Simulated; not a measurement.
# TaN (100): what the settings of a slab run do

Aim: change the settings of a slab run of TaN (100), some on purpose to poor values, and see what happens to convergence, surface energy and work function.

Program: an electronic-structure code. Level of theory: DFT PBE, scalar-relativistic, plane waves, PAW. These are calculated values, not measurements.

2 further runs of the same task are left out: 2 set aside as unsound or not needed.

**1. Starting point**

The structure is orthorhombic, space group Pmm2 (No. 25). Conventional cell: a = 2.923 Å, b = 24.052 Å, c = 5.226 Å, α = 90.00°, β = 90.00°, γ = 90.00°. Ta (site symmetry m) has 2 N at 2.05 Å as nearest neighbours. Around N (site symmetry m) lie 3 Ta at 2.05 to 2.17 Å. Ta (site symmetry m) is surrounded by 6 N at 2.17 Å. Around N (site symmetry m) lie 5 Ta at 2.05 to 2.17 Å. Ta (site symmetry mm2) is surrounded by 3 N at 2.05 Å. Around N (site symmetry mm2) lie 5 Ta at 2.05 to 2.17 Å.

As a file:

```
CELL_PARAMETERS angstrom
2.92265 0.00000 0.00000
0.00000 5.22589 0.00000
0.00000 0.00000 24.05151
ATOMIC_POSITIONS crystal
Ta 0.00000 0.50000 0.31183
N 0.00000 0.89249 0.31183
Ta 0.50000 0.00000 0.37455
N 0.00000 0.30375 0.38569
N 0.00000 0.80375 0.42614
Ta 0.50000 0.50000 0.43728
Ta 0.00000 0.00000 0.50000
N 0.00000 0.39249 0.50000
Ta 0.50000 0.50000 0.56272
N 0.00000 0.80375 0.57386
N 0.00000 0.30375 0.61431
Ta 0.50000 0.00000 0.62545
Ta 0.00000 0.50000 0.68817
N 0.00000 0.89249 0.68817
```

It is a (100) slab, 9.1 Å thick as cut, with 15 Å of vacuum; its outer planes are TaN (top) and TaN (bottom), with the atoms at the bulk's places. The base run, made before with the input below, converged in 11 cycles: energy -72223.2583 eV, largest force 2.406 eV/Å, work function 3.98 eV.

input.yaml

```yaml
crystal:
  lattice:
    - [2.9226469588, 0.0, 0.0]
    - [0.0, 5.2258908357, 0.0]
    - [0.0, 0.0, 24.0515084423]
  atoms:
    - { symbol: Ta, position: [0.0, 0.5, 0.3118307535] }
    - { symbol: "N", position: [0.0, 0.8924947651, 0.3118307535] }
    - { symbol: Ta, position: [0.5, 0.0, 0.3745538357] }
    - { symbol: "N", position: [0.0, 0.3037526175, 0.3856861977] }
    - { symbol: "N", position: [0.0, 0.8037526175, 0.4261445558] }
    - { symbol: Ta, position: [0.5, 0.5, 0.4372769178] }
    - { symbol: Ta, position: [0.0, 0.0, 0.5] }
    - { symbol: "N", position: [0.0, 0.3924947651, 0.5] }
    - { symbol: Ta, position: [0.5, 0.5, 0.5627230822] }
    - { symbol: "N", position: [0.0, 0.8037526175, 0.5738554442] }
    - { symbol: "N", position: [0.0, 0.3037526175, 0.6143138023] }
    - { symbol: Ta, position: [0.5, 0.0, 0.6254461643] }
    - { symbol: Ta, position: [0.0, 0.5, 0.6881692465] }
    - { symbol: "N", position: [0.0, 0.8924947651, 0.6881692465] }
basis:
  ecutwfc: 420
kpoints:
  mp_grid: { grid: [12, 7, 1] }
hamiltonian:
  xc: pbe
scf:
  occupations: { method: gaussian, width: 0.1 }
output:
  forces: true
  stress: true
  eigenvalues: true
  write_density: true
  write_potential: true
  elf: true
  volumetric_format: npy
efield:
  axis: 3
  dipole_correction: true
  ramp_width: 0.04
```

**2. Setting: vacuum of 10 Å**

A dipole layer in the vacuum cancels the field that periodic copies would set up if the slab's two faces differ.

input.yaml

```yaml
crystal:
  lattice:
    - [2.9226469588, 0.0, 0.0]
    - [0.0, 5.2258908357, 0.0]
    - [0.0, 0.0, 19.0515084423]
  atoms:
    - { symbol: Ta, position: [0.0, 0.5, 0.2624464102] }
    - { symbol: "N", position: [0.0, 0.8924947651, 0.2624464102] }
    - { symbol: Ta, position: [0.5, 0.0, 0.3416309401] }
    - { symbol: "N", position: [0.0, 0.3037526175, 0.3556849506] }
    - { symbol: "N", position: [0.0, 0.8037526175, 0.4067614596] }
    - { symbol: Ta, position: [0.5, 0.5, 0.4208154701] }
    - { symbol: Ta, position: [0.0, 0.0, 0.5] }
    - { symbol: "N", position: [0.0, 0.3924947651, 0.5] }
    - { symbol: Ta, position: [0.5, 0.5, 0.5791845299] }
    - { symbol: "N", position: [0.0, 0.8037526175, 0.5932385404] }
    - { symbol: "N", position: [0.0, 0.3037526175, 0.6443150494] }
    - { symbol: Ta, position: [0.5, 0.0, 0.6583690599] }
    - { symbol: Ta, position: [0.0, 0.5, 0.7375535898] }
    - { symbol: "N", position: [0.0, 0.8924947651, 0.7375535898] }
basis:
  ecutwfc: 420
kpoints:
  mp_grid: { grid: [12, 7, 1] }
hamiltonian:
  xc: pbe
scf:
  occupations: { method: gaussian, width: 0.1 }
output:
  forces: true
  stress: true
  eigenvalues: true
efield:
  axis: 3
  dipole_correction: true
  ramp_width: 0.04
```

The run is started by

```bash
> dft run input.yaml --threads 1 --pin off --max-ram 2560MiB --backend cpu --events-out ev --progress --plain --runs-dir out
```

The program printed, cut to the lines that bear on the results:

```text
[...]
SCF converged after 11 iterations
Free energy (F): -72223.275205 eV
[...]
E sigma→0 (E₀):  -72223.258642 eV
Entropy (-TS):   -0.033126 eV (-2.366 meV/atom)
Fermi energy:    8.673072 eV
Dipole field:    D = 0.000002 V/Å  (p = 0.000003 e·Å, saw-weighted, corrected)
Work function:   Φ+ = 3.9800 eV (in doubt: plateau slope 2.2e-2 eV/Å)   Φ− = 3.9812 eV (in doubt: plateau slope 1.6e-2 eV/Å)
Levels:          The Fermi level and band energies are counted from a zero that moves with the ramp; work functions are not
Vacuum region:   at the solve's end the planar-averaged density reaches 1.68e-4 e/Å³ inside the ramp window [0.9275, 0.0725] (bound 1e-5 e/Å³)
[...]
--- Forces (eV/Å), atoms counted from 1 ---
  atom   1  Ta     0.00000000     2.03413795     0.46846380
  atom   2  N     -0.00000000    -1.43275264     1.44481067
  atom   3  Ta    -0.00000000    -1.27568322    -2.04080620
  atom   4  N      0.00000000     0.58043630    -0.49865655
  atom   5  N     -0.00000000    -0.05000072     0.52696535
  atom   6  Ta     0.00000000     0.26876353     0.21590992
  atom   7  Ta    -0.00000000    -0.16495832    -0.00000025
  atom   8  N     -0.00000000    -0.08478681    -0.00000019
[...]
--- Stress (GPa, compression-positive) ---
       -1.937982      -0.000000      -0.000000
       -0.000000      -8.722686      -0.000000
       -0.000000      -0.000000      -2.639254
  P = ⅓ Tr σ = -4.4333 GPa (-44.333 kbar)
--- Band table (eV; the first three rows and the last of 28) ---
[...]
```

It took 71 s on 1 thread of Intel Xeon Platinum 8488C (Sapphire Rapids), shared host; peak memory 0.76 GiB.

From the log: work function 3.98 eV. The log marks the vacuum level as in doubt, so these levels are not sound.

**3. Try: k mesh 18×10×1**

input.yaml

```yaml
crystal:
  lattice:
    - [2.9226469588, 0.0, 0.0]
    - [0.0, 5.2258908357, 0.0]
    - [0.0, 0.0, 24.0515084423]
  atoms:
    - { symbol: Ta, position: [0.0, 0.5, 0.3118307535] }
    - { symbol: "N", position: [0.0, 0.8924947651, 0.3118307535] }
    - { symbol: Ta, position: [0.5, 0.0, 0.3745538357] }
    - { symbol: "N", position: [0.0, 0.3037526175, 0.3856861977] }
    - { symbol: "N", position: [0.0, 0.8037526175, 0.4261445558] }
    - { symbol: Ta, position: [0.5, 0.5, 0.4372769178] }
    - { symbol: Ta, position: [0.0, 0.0, 0.5] }
    - { symbol: "N", position: [0.0, 0.3924947651, 0.5] }
    - { symbol: Ta, position: [0.5, 0.5, 0.5627230822] }
    - { symbol: "N", position: [0.0, 0.8037526175, 0.5738554442] }
    - { symbol: "N", position: [0.0, 0.3037526175, 0.6143138023] }
    - { symbol: Ta, position: [0.5, 0.0, 0.6254461643] }
    - { symbol: Ta, position: [0.0, 0.5, 0.6881692465] }
    - { symbol: "N", position: [0.0, 0.8924947651, 0.6881692465] }
basis:
  ecutwfc: 420
kpoints:
  mp_grid: { grid: [18, 10, 1] }
hamiltonian:
  xc: pbe
scf:
  occupations: { method: gaussian, width: 0.1 }
output:
  forces: true
  stress: true
  eigenvalues: true
efield:
  axis: 3
  dipole_correction: true
  ramp_width: 0.04
```

The run is started by

```bash
> dft run input.yaml --threads 1 --pin off --max-ram 2560MiB --backend cpu --events-out ev --progress --plain --runs-dir out
```

The program printed, cut to the lines that bear on the results:

```text
[...]
SCF converged after 10 iterations
Free energy (F): -72223.276550 eV
[...]
E sigma→0 (E₀):  -72223.258987 eV
Entropy (-TS):   -0.035126 eV (-2.509 meV/atom)
Fermi energy:    6.043731 eV
Dipole field:    D = -0.000003 V/Å  (p = -0.000006 e·Å, saw-weighted, corrected)
Work function:   Φ+ = 3.9788 eV   Φ− = 3.9787 eV
Levels:          The Fermi level and band energies are counted from a zero that moves with the ramp; work functions are not
[...]
--- Forces (eV/Å), atoms counted from 1 ---
  atom   1  Ta     0.00000000     2.03841981     0.47397131
  atom   2  N     -0.00000000    -1.42756000     1.44002213
  atom   3  Ta    -0.00000000    -1.29416699    -2.03130523
  atom   4  N      0.00000000     0.57754349    -0.50337856
  atom   5  N     -0.00000000    -0.04360887     0.52523861
  atom   6  Ta     0.00000000     0.27173030     0.21117622
  atom   7  Ta    -0.00000000    -0.16058174     0.00000048
  atom   8  N     -0.00000000    -0.08423857     0.00000091
[...]
--- Stress (GPa, compression-positive) ---
       -1.502299      -0.000000      -0.000000
       -0.000000      -6.934602      -0.000000
       -0.000000      -0.000000      -2.095822
  P = ⅓ Tr σ = -3.5109 GPa (-35.109 kbar)
--- Band table (eV; the first three rows and the last of 60) ---
[...]
```

It took 3 min on 1 thread of Intel Xeon Platinum 8488C (Sapphire Rapids), shared host; peak memory 1.3 GiB.

Read from this run: work function 3.98 eV.

**4. Changed: field of 1.5 V/Å along c**

input.yaml: that of step 3 with these lines changed.

```diff
@@ -23,3 +23,3 @@
 kpoints:
-  mp_grid: { grid: [18, 10, 1] }
+  mp_grid: { grid: [12, 7, 1] }
 hamiltonian:
@@ -28,2 +28,3 @@
   occupations: { method: gaussian, width: 0.1 }
+  max_iter: 89
 output:
@@ -36 +37,2 @@
   ramp_width: 0.04
+  amplitude: 1.5
```

The run is started by

```bash
> dft run input.yaml --threads 1 --pin off --max-ram 2560MiB --backend cpu --events-out ev --progress --plain --runs-dir out
```

The program printed, cut to the lines that bear on the results:

```text
Warning: RAYON_NUM_THREADS=1 ignored (pool sized by the plan → 1); use --threads N
[...]
Pseudopotentials: kind: paw
Pseudopotential: Ta, paw, valence charge 13, recommended cutoff 420 eV (normal), Ta.paw
Pseudopotential: N, paw, valence charge 5, recommended cutoff 420 eV (normal), N.paw
Functional definition: PBE
[...]
Crystal: 14 atoms, lattice volume = 367.349 Å³
Basis set: ecut = 420 eV, 7089 PW (Γ), exchange–correlation on 40×72×324 points (8 copies of the dense FFT grid, shifted against one another)
Bands: 77, of which v1, the nominal top of the filled ones, is band 63 counted from 1 (62 counted from 0)
Symmetry: 2 space group operations
k-points: 28 of 84 (time reversal used)
[...]
SCF iter   1: F=—  HF=-72243.312158 eV  |F-HF|=—  |Δ(HF+E_count)|=         —  Δρ=1.16e-1  dr2=1.07e2  ethr=3.10e-3  p=1.946 e·Å  D=9.59e-1 V/Å  ΔV_dip=-23.06 eV  dr2_dipole=1.79e1  V_vac-E_F(+/−)=13.25/5.52 eV  ⟨swp⟩=10.7  Hψ=11727  notcnv=0
[...]
WARN: efield: at this solve's end the planar-averaged density reaches 3.98e-4 e/Å³ inside the ramp window [0.9384, 0.1123] (bound 1e-5 e/Å³); the window's nearer edge stands 4.80 Å from this solve's nearest atom along the axis. Its free energy, forces, stress, dipole, levels and responses [...]
Dipole field:    D = 0.826766 V/Å  (p = 1.678416 e·Å, saw-weighted, corrected)
Work function:   not extracted (applied field tilts the vacuum); planar V_es + V_field profile in the machine report
Levels:          The Fermi level and band energies are counted from a zero that moves with the ramp; work functions are not
Vacuum region:   at the solve's end the planar-averaged density reaches 3.98e-4 e/Å³ inside the ramp window [0.9384, 0.1123] (bound 1e-5 e/Å³)
[...]
--- Forces (eV/Å), atoms counted from 1 ---
  atom   1  Ta     0.00000000     2.05869048     0.34549500
  atom   2  N     -0.00000000    -1.34764157     1.41284882
  atom   3  Ta    -0.00000000    -1.33585148    -2.03329543
  atom   4  N      0.00000000     0.53745619    -0.43456405
  atom   5  N     -0.00000000    -0.02892961     0.54889610
  atom   6  Ta     0.00000000     0.25011219     0.17853902
  atom   7  Ta    -0.00000000    -0.14998763    -0.01762787
  atom   8  N     -0.00000000    -0.08376541     0.01559801
[...]
--- Stress (GPa, compression-positive) ---
       -1.056503      -0.000000      -0.000000
       -0.000000      -6.462481      -0.175454
       -0.000000      -0.175454      -1.713064
  P = ⅓ Tr σ = -3.0773 GPa (-30.773 kbar)
--- Band table (eV; the first three rows and the last of 28) ---
[...]
```

Wall time 3 min (1 thread of Intel Xeon Platinum 8488C (Sapphire Rapids), shared host); peak memory 0.84 GiB.

**5. Setting: k mesh 6×3×1**

input.yaml: that of step 4 with these lines changed.

```diff
@@ -23,3 +23,3 @@
 kpoints:
-  mp_grid: { grid: [12, 7, 1] }
+  mp_grid: { grid: [6, 3, 1] }
 hamiltonian:
@@ -28,3 +28,2 @@
   occupations: { method: gaussian, width: 0.1 }
-  max_iter: 89
 output:
@@ -37,2 +36 @@
   ramp_width: 0.04
-  amplitude: 1.5
```

The run is started by

```bash
> dft run input.yaml --threads 1 --pin off --max-ram 2560MiB --backend cpu --events-out ev --progress --plain --runs-dir out
```

The program printed, cut to the lines that bear on the results:

```text
Warning: RAYON_NUM_THREADS=1 ignored (pool sized by the plan → 1); use --threads N
[...]
[... 4 set-up lines as earlier in the session ...]
[...]
Crystal: 14 atoms, lattice volume = 367.349 Å³
Basis set: ecut = 420 eV, 7089 PW (Γ), exchange–correlation on 40×72×324 points (8 copies of the dense FFT grid, shifted against one another)
Bands: 77, of which v1, the nominal top of the filled ones, is band 63 counted from 1 (62 counted from 0)
[... 1 set-up line as earlier in the session ...]
k-points: 8 of 18 (time reversal used)
[...]
Fermi energy:    6.022526 eV
Dipole field:    D = -0.000004 V/Å  (p = -0.000009 e·Å, saw-weighted, corrected)
Work function:   Φ+ = 4.0482 eV   Φ− = 4.0481 eV
Levels:          The Fermi level and band energies are counted from a zero that moves with the ramp; work functions are not
[...]
--- Forces (eV/Å), atoms counted from 1 ---
  atom   1  Ta     0.00000000     2.03941858     0.35718386
  atom   2  N     -0.00000000    -1.48818886     1.39228821
  atom   3  Ta    -0.00000000    -1.13902043    -1.92026198
  atom   4  N      0.00000000     0.55572522    -0.44051007
  atom   5  N     -0.00000000    -0.06908124     0.50780410
  atom   6  Ta     0.00000000     0.24379745     0.16831212
  atom   7  Ta    -0.00000000    -0.14997860    -0.00000014
  atom   8  N     -0.00000000    -0.13529441    -0.00000059
[...]
--- Stress (GPa, compression-positive) ---
       -1.898994      -0.000000      -0.000000
       -0.000000      -6.735678      -0.000000
       -0.000000      -0.000000      -1.804969
  P = ⅓ Tr σ = -3.4799 GPa (-34.799 kbar)
--- Band table (eV; the first three rows and the last of 8) ---
[...]
```

It took 20 s on 1 thread of Intel Xeon Platinum 8488C (Sapphire Rapids), shared host; peak memory 0.61 GiB.

From the log: work function 4.05 eV.

**6. Try: field of 0.1 V/Å along c**

input.yaml: that of step 5 with these lines changed.

```diff
@@ -23,3 +23,3 @@
 kpoints:
-  mp_grid: { grid: [6, 3, 1] }
+  mp_grid: { grid: [12, 7, 1] }
 hamiltonian:
@@ -28,2 +28,3 @@
   occupations: { method: gaussian, width: 0.1 }
+  max_iter: 68
 output:
@@ -36 +37,2 @@
   ramp_width: 0.04
+  amplitude: 0.1
```

The run is started by

```bash
> dft run input.yaml --threads 1 --pin off --max-ram 2560MiB --backend cpu --events-out ev --progress --plain --runs-dir out
```

The program printed, cut to the lines that bear on the results:

```text
Warning: RAYON_NUM_THREADS=1 ignored (pool sized by the plan → 1); use --threads N
[...]
[... 4 set-up lines as earlier in the session ...]
[...]
Crystal: 14 atoms, lattice volume = 367.349 Å³
Basis set: ecut = 420 eV, 7089 PW (Γ), exchange–correlation on 40×72×324 points (8 copies of the dense FFT grid, shifted against one another)
Bands: 77, of which v1, the nominal top of the filled ones, is band 63 counted from 1 (62 counted from 0)
[... 1 set-up line as earlier in the session ...]
k-points: 28 of 84 (time reversal used)
[...]
Work function:   not extracted (applied field tilts the vacuum); planar V_es + V_field profile in the machine report
Levels:          The Fermi level and band energies are counted from a zero that moves with the ramp; work functions are not
[...]
--- Forces (eV/Å), atoms counted from 1 ---
  atom   1  Ta     0.00000000     2.03404949     0.46766297
  atom   2  N     -0.00000000    -1.42520778     1.43578959
  atom   3  Ta    -0.00000000    -1.27590543    -2.03581844
  atom   4  N      0.00000000     0.57410230    -0.49296284
  atom   5  N     -0.00000000    -0.04914252     0.52747323
  atom   6  Ta     0.00000000     0.26827518     0.21448797
  atom   7  Ta    -0.00000000    -0.16568995    -0.00141393
  atom   8  N     -0.00000000    -0.08436491     0.00140607
[...]
--- Stress (GPa, compression-positive) ---
       -1.531947      -0.000000      -0.000000
       -0.000000      -6.906166      -0.014313
       -0.000000      -0.014313      -2.087596
  P = ⅓ Tr σ = -3.5086 GPa (-35.086 kbar)
--- Band table (eV; the first three rows and the last of 28) ---
[...]
```

Run time: 2.2 min. Hardware: 1 thread of Intel Xeon Platinum 8488C (Sapphire Rapids), shared host; peak memory 0.84 GiB.

**7. Setting: occupations gaussian 0.5 eV**

input.yaml: that of step 6 with these lines changed.

```diff
@@ -27,4 +27,3 @@
 scf:
-  occupations: { method: gaussian, width: 0.1 }
-  max_iter: 68
+  occupations: { method: gaussian, width: 0.5 }
 output:
@@ -37,2 +36 @@
   ramp_width: 0.04
-  amplitude: 0.1
```

The run is started by

```bash
> dft run input.yaml --threads 1 --pin off --max-ram 2560MiB --backend cpu --events-out ev --progress --plain --runs-dir out
```

The program printed, cut to the lines that bear on the results:

```text
Warning: RAYON_NUM_THREADS=1 ignored (pool sized by the plan → 1); use --threads N
band count auto-derived: 79 (N_el = 126.0; filled up to band 63; 77 by the electrons, moments and atoms)
[...]
[... 4 set-up lines as earlier in the session ...]
[...]
Crystal: 14 atoms, lattice volume = 367.349 Å³
Basis set: ecut = 420 eV, 7089 PW (Γ), exchange–correlation on 40×72×324 points (8 copies of the dense FFT grid, shifted against one another)
Bands: 79, of which v1, the nominal top of the filled ones, is band 63 counted from 1 (62 counted from 0)
[... 1 set-up line as earlier in the session ...]
k-points: 28 of 84 (time reversal used)
[...]
Fermi energy:    5.882845 eV
Dipole field:    D = 0.000001 V/Å  (p = 0.000001 e·Å, saw-weighted, corrected)
Work function:   Φ+ = 4.2586 eV   Φ− = 4.2586 eV
Levels:          The Fermi level and band energies are counted from a zero that moves with the ramp; work functions are not
[...]
--- Forces (eV/Å), atoms counted from 1 ---
  atom   1  Ta     0.00000000     2.06324073     0.33273771
  atom   2  N     -0.00000000    -1.41397592     1.49512214
  atom   3  Ta    -0.00000000    -1.33129022    -2.03030678
  atom   4  N      0.00000000     0.56299622    -0.43187009
  atom   5  N      0.00000000    -0.02534160     0.53188068
  atom   6  Ta     0.00000000     0.27517153     0.19713709
  atom   7  Ta    -0.00000000    -0.16765723    -0.00000022
  atom   8  N     -0.00000000    -0.09401119    -0.00000073
[...]
--- Stress (GPa, compression-positive) ---
       -1.460211      -0.000000      -0.000000
       -0.000000      -6.897945      -0.000000
       -0.000000      -0.000000      -1.921439
  P = ⅓ Tr σ = -3.4265 GPa (-34.265 kbar)
--- Band table (eV; the first three rows and the last of 28) ---
[...]
```

Run time: 88 s. Hardware: 1 thread of Intel Xeon Platinum 8488C (Sapphire Rapids), shared host; peak memory 0.88 GiB.

From the log: work function 4.26 eV.

**8. Setting: no dipole correction, vacuum of 15 Å**

input.yaml: that of step 7 with these lines changed.

```diff
@@ -27,3 +27,3 @@
 scf:
-  occupations: { method: gaussian, width: 0.5 }
+  occupations: { method: gaussian, width: 0.1 }
 output:
@@ -32,5 +32 @@
   eigenvalues: true
-efield:
-  axis: 3
-  dipole_correction: true
-  ramp_width: 0.04
```

The run is started by

```bash
> dft run input.yaml --threads 1 --pin off --max-ram 2560MiB --backend cpu --events-out ev --progress --plain --runs-dir out
```

The program printed, cut to the lines that bear on the results:

```text
Warning: RAYON_NUM_THREADS=1 ignored (pool sized by the plan → 1); use --threads N
[...]
[... 4 set-up lines as earlier in the session ...]
[...]
Crystal: 14 atoms, lattice volume = 367.349 Å³
Basis set: ecut = 420 eV, 7089 PW (Γ), exchange–correlation on 40×72×324 points (8 copies of the dense FFT grid, shifted against one another)
Bands: 77, of which v1, the nominal top of the filled ones, is band 63 counted from 1 (62 counted from 0)
Symmetry: 4 space group operations
Space group: Pmm2 (ITA 25), of the structure as read, at distance tolerance 7.2e-5 Å
k-points: 28 of 84 (time reversal used)
[...]
SCF converged after 11 iterations
Free energy (F): -72223.274927 eV
[...]
E sigma→0 (E₀):  -72223.258332 eV
Entropy (-TS):   -0.033190 eV (-2.371 meV/atom)
Fermi energy:    6.045524 eV
[...]
--- Forces (eV/Å), atoms counted from 1 ---
  atom   1  Ta     0.00000000     2.03406079     0.46955947
  atom   2  N     -0.00000000    -1.43261450     1.44384233
  atom   3  Ta    -0.00000000    -1.27517993    -2.04017644
  atom   4  N      0.00000000     0.57970468    -0.49902985
  atom   5  N     -0.00000000    -0.05016045     0.52673318
  atom   6  Ta     0.00000000     0.26929255     0.21633609
  atom   7  Ta    -0.00000000    -0.16584198     0.00000000
  atom   8  N     -0.00000000    -0.08431350     0.00000000
[...]
--- Stress (GPa, compression-positive) ---
       -1.533855      -0.000000       0.000000
       -0.000000      -6.908292       0.000000
        0.000000       0.000000      -2.089147
  P = ⅓ Tr σ = -3.5104 GPa (-35.104 kbar)
--- Band table (eV; the first three rows and the last of 28) ---
[...]
```

Run time: 86 s. Hardware: 1 thread of Intel Xeon Platinum 8488C (Sapphire Rapids), shared host; peak memory 0.87 GiB.

(Part 1 of 2 ends here.)
